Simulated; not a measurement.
# Sn: response to strain, part 2 of 2

Aim: deform Sn (zz strain of +1 %) and compute stress, forces and field gradients with LAPW, PAW and all-electron datasets made for the crystal.

DFT PBEsol; a database cell (COD). «Crystal datasets» are all-electron PAW datasets made for this crystal. Earlier steps stand in the parts before.

### Step 5. All-electron PAW on datasets made for the crystal

input.yaml reads:

```yaml
crystal:
  lattice:
    - [0.0, 3.2456, 3.278056]
    - [3.2456, 0.0, 3.278056]
    - [3.2456, 3.2456, 0.0]
  atoms:
    - { symbol: Sn, position: [0.5, 0.5, 0.5] }
    - { symbol: Sn, position: [0.75, 0.75, 0.75] }
kpoints:
  mp_grid: { grid: [11, 11, 11] }
scf:
  occupations: { method: fermi_dirac, width: 0.05 }
hamiltonian:
  xc: pbesol
  pseudopotentials: { kind: all_electron, datasets: crystal }
output:
  forces: true
  stress: true
  eigenvalues: true
  efg: { contact_densities: true }
```

Run with:

```console
> dft run input.yaml --threads 1 --pin off --max-ram 3072MiB --backend cpu --events-out ev --progress --plain --runs-dir out
```

The log of the run:

```text
hamiltonian.pseudopotentials.datasets: crystal makes datasets for this crystal and solves the spheres of its atoms anew in each pass: cutoff 240.0 eV, the density's 960.0 eV; for an error of 0.50 meV an atom under PBE, 1.0 meV for the cell; an energy difference from a run of another recipe may be off by several times the error for the cell, under r2SCAN by more, where some 0.1 meV an atom stays at smaller errors; Sn in spheres of 1.376 Å, 14 of its electrons in bands
band count auto-derived: 19 (N_el = 28.0; filled up to band 14; 18 by the electrons, moments and atoms)
Sn: output.efg is read without spin–orbit coupling, which moves field gradients at and beside such atoms by some per cent and up to a factor of two; PAW files take it under magnetization.noncollinear and magnetization.spin_orbit
Engine: dft
Pseudopotentials: kind: all_electron
Pseudopotential: Sn, paw, valence charge 14, recommended cutoff 240 eV (normal), Koelling and Harmon's equation, gaussian nucleus
Functional definition: PBEsol
  exchange = pbesol_x
  correlation = pbesol_c
Crystal: 2 atoms, lattice volume = 69.062 Å³
Basis set: ecut = 240 eV, 569 PW (Γ), exchange–correlation on 48×48×48 points (8 copies of the dense FFT grid, shifted against one another)
Bands: 19, of which v1, the nominal top of the filled ones, is band 14 counted from 1 (13 counted from 0)
Symmetry: 16 space group operations
Space group: I41/amd (ITA 141), of the structure as read, at distance tolerance 4.1e-5 Å
k-points: 126 of 1331
Non-local potential: Sn, projectors of the file, l = 0: 1, l = 1: 1, l = 2: 2
PAW form: soft (Blöchl's): semilocal exchange-correlation on the pseudo side does not see the compensation charge
PAW one-centre angular grid: Sn, 590 points (default); XC on its mesh's 1863 points in the sphere
Initial density: superposition of atomic densities (neutral atoms: chi_scale 0, normalization atom)
Initial wavefunctions: pseudopotential atomic-orbital guess
Functional: x = pbesol(κ = 0.804, μ = 0.12345679012345678), c = pbesol(β = 0.046)
iter 1 solved again at ethr=1.26e-3 eV; its pass at ethr=1.00e-1 eV (dr2=3.52e-1 eV) is discarded
SCF iter   1: F=—  HF=-336030.063735 eV  |F-HF|=—  |Δ(HF+E_count)|=         —  Δρ=2.18e-2  dr2=3.57e-1  ethr=1.26e-3  ⟨swp⟩=4.2  Hψ=12956  notcnv=0
preconditioner: auto → Kerker (q_TF=auto, 2.347 Å⁻¹)  [metal: Δε(μ)=0.057 eV  Ē_g=20.628 eV  σ=0.050 eV  W_gap=0.28  n_scr=14 (ndim 8)  ℏωp=23.6 eV  f_vac=0.006  D(μ)=0.22/eV (n_scr^D=0)]
SCF iter   2: F=—  HF=-336030.035569 eV  |F-HF|=—  |Δ(HF+E_count)|=   2.82e-2  Δρ=1.47e-2  dr2=1.75e-1  ethr=1.26e-3  ⟨swp⟩=2.0  Hψ=4553  notcnv=0  defer=1
iter 3 solved again at ethr=5.34e-5 eV; its pass at ethr=6.24e-4 eV (dr2=1.49e-2 eV) is discarded
SCF iter   3: F=—  HF=-336029.998872 eV  |F-HF|=—  |Δ(HF+E_count)|=   3.67e-2  Δρ=3.22e-3  dr2=1.50e-2  ethr=5.34e-5  ⟨swp⟩=2.1  Hψ=10049  notcnv=0  defer=8
SCF iter   4: F=—  HF=-336029.999170 eV  |F-HF|=—  |Δ(HF+E_count)|=   2.98e-4  Δρ=1.93e-3  dr2=6.29e-3  ethr=5.34e-5  ⟨swp⟩=2.1  Hψ=4179  notcnv=0  defer=7
SCF iter   5: F=—  HF=-336030.000613 eV  |F-HF|=—  |Δ(HF+E_count)|=   1.44e-3  Δρ=5.54e-4  dr2=4.13e-4  ethr=2.25e-5  ⟨swp⟩=3.1  Hψ=6329  notcnv=0  defer=15
SCF iter   6: F=—  HF=-336030.000880 eV  |F-HF|=—  |Δ(HF+E_count)|=   2.67e-4  Δρ=9.53e-5  dr2=6.66e-6  ethr=1.47e-6  ⟨swp⟩=3.0  Hψ=4742  notcnv=0  defer=3
SCF iter   7: F=—  HF=-336030.000886 eV  |F-HF|=—  |Δ(HF+E_count)|=   6.42e-6  Δρ=3.29e-5  dr2=5.25e-7  ethr=2.38e-8  ⟨swp⟩=3.0  Hψ=5856  notcnv=0  defer=3
SCF iter   8: F=-336030.000887 eV  HF=-336030.000887 eV  |F-HF|=2.62e-8  |Δ(HF+E_count)|=   5.82e-7  Δρ=4.17e-6  dr2=1.15e-8  ethr=1.88e-9  ⟨swp⟩=3.0  Hψ=4689  notcnv=0  defer=3
SCF 1 converged in 8 iterations: F = -336030.000885 eV  dr2 = 1.15e-8
  Residual-converged pass: ⟨swp⟩=3.2  Hψ=5878  notcnv=0  max |occ|·‖R‖ = 5.2e-6 eV (tolerance 5.3e-6 eV)  dr2=1.16e-8  dr2_onsite=3.86e-8  max |Δocc| = 5.7e-10
SCF converged after 8 iterations
Free energy (F): -336030.000885 eV
Harris-Foulkes:  -336030.000885 eV  (|F-HF|=2.62e-8)
Internal energy: -336029.998967 eV  (E = F + TS)
E sigma→0 (E₀):  -336029.999926 eV
Entropy (-TS):   -0.001918 eV (-0.959 meV/atom)
Past the cutoff: the bands carry plane waves up to 1.75 times it, of which those up to 1.5 times it add -0.000450 eV an atom, each by itself; the spheres take 0.000879 eV an atom off the energy for waves past 1.75 times it
By the cutoff:   a pressure is off by up to 0.009 GPa (1.2 times the spheres' own share and the shells' term, over an atom's volume, and 0.004 GPa: a bound that held against runs at twice the plane waves)
Past the cutoffs: a stress includes 0.0020 GPa for waves and charges beyond them, in addition to the slope of what the spheres take
In the spheres:  the bands' charges fall short by 9.0e-7 e at most (sound up to 1e-3)
Fermi energy:    9.843372 eV
--- Per-component energies (eV) ---
  The terms above E_closure are by the made datasets' own strengths, without shells solved beside the bands.
--- Forces (eV/Å), atoms counted from 1 ---
  atom   1  Sn     0.00000000    -0.00000000     0.00000000
  atom   2  Sn    -0.00000000    -0.00000000     0.00000000
  max |Σ_I F_I| component: 6.93e-19 eV/Å
--- Stress (GPa, compression-positive) ---
        0.643366       0.000000       0.000000
        0.000000       0.643366      -0.000000
        0.000000       0.000000       0.347811
  P = ⅓ Tr σ = 0.5448 GPa (5.448 kbar)
--- PAW observables at the nuclei: V_zz in 10²¹ V/m², potentials from the cell's mean, atoms counted from 1 ---
  atom   1  Sn V_zz =    -0.180787   η = 0.0000   by run symmetry: allowed
            electrostatic potential = -8168.653886 V   contact ρ = 1234488.344237 e/Å³
  atom   2  Sn V_zz =    -0.180787   η = 0.0000   by run symmetry: allowed
            electrostatic potential = -8168.653886 V   contact ρ = 1234488.344237 e/Å³
--- Band table (eV; the first three rows and the last of 126) ---
  k-point 0: bands = ["-11.7415", "-11.7415", "-11.7373", "-11.6815", "-11.6797", "-11.3819", "-11.3764", "-11.3764", "-11.3716", "-11.3684", "-0.6970", "9.0951", "9.9038", "9.9701", "9.9701", "11.9972", "11.9972"]
  k-point 1: bands = ["-11.7477", "-11.7454", "-11.7377", "-11.6727", "-11.6712", "-11.3939", "-11.3932", "-11.3804", "-11.3565", "-11.3561", "-0.6177", "8.1484", "9.7618", "9.8079", "10.3569", "12.2082", "12.2253"]
  k-point 2: bands = ["-11.7591", "-11.7562", "-11.7326", "-11.6551", "-11.6541", "-11.4111", "-11.4107", "-11.3874", "-11.3434", "-11.3416", "-0.3836", "6.7977", "9.4268", "9.4784", "10.3222", "12.6331", "12.6428"]
  k-point 125: bands = ["-11.7983", "-11.7931", "-11.6599", "-11.6461", "-11.5260", "-11.5225", "-11.4526", "-11.4395", "-11.3006", "-11.2956", "2.2982", "2.4065", "7.2074", "7.5116", "10.7130", "11.1402", "16.9832"]
```

Wall time 16 s (1 thread of Arm Neoverse V2, shared host); peak memory 0.52 GiB.

This run gives: pressure 0.54 GPa; no gap; Vzz Sn1 -0.18 (η = 0.00) (10²¹ V/m²).

### Step 6. Side by side

Stress (GPa, compression positive):

| method | xx | yy | zz | yz | xz | xy |
| --- | --- | --- | --- | --- | --- | --- |
| LAPW | 0.64 | 0.64 | 0.35 | 0.00 | 0.00 | 0.00 |
| PAW | 0.64 | 0.64 | 0.35 | 0.00 | 0.00 | 0.00 |
| crystal datasets | 0.64 | 0.64 | 0.35 | 0.00 | 0.00 | 0.00 |

| method | pressure (GPa) | Vzz Sn1 (10²¹ V/m²) | SCF cycles, all passes |
| --- | --- | --- | --- |
| LAPW | 0.55 | – | 8 |
| PAW | 0.55 | -0.17 | 7 |
| crystal datasets | 0.54 | -0.18 | 8 |

### Step 7. Summary of results

The summary covers parts 1 to 2.

```
                                 quantity                                           value
                                 pressure  LAPW 0.55, PAW 0.55, crystal datasets 0.54 GPa
largest shear or deviatoric stress (LAPW)                                        0.20 GPa
```

**Reading.** The largest part of the stress beyond the pressure is 0.20 GPa in size, in the zz component; the atoms are carried along and not relaxed. No run of the undeformed cell stands beside it, so the pressure holds what the given cell had before the change. PAW: stress within 0.01 GPa of LAPW. Crystal datasets: stress within 0.01 GPa of LAPW.
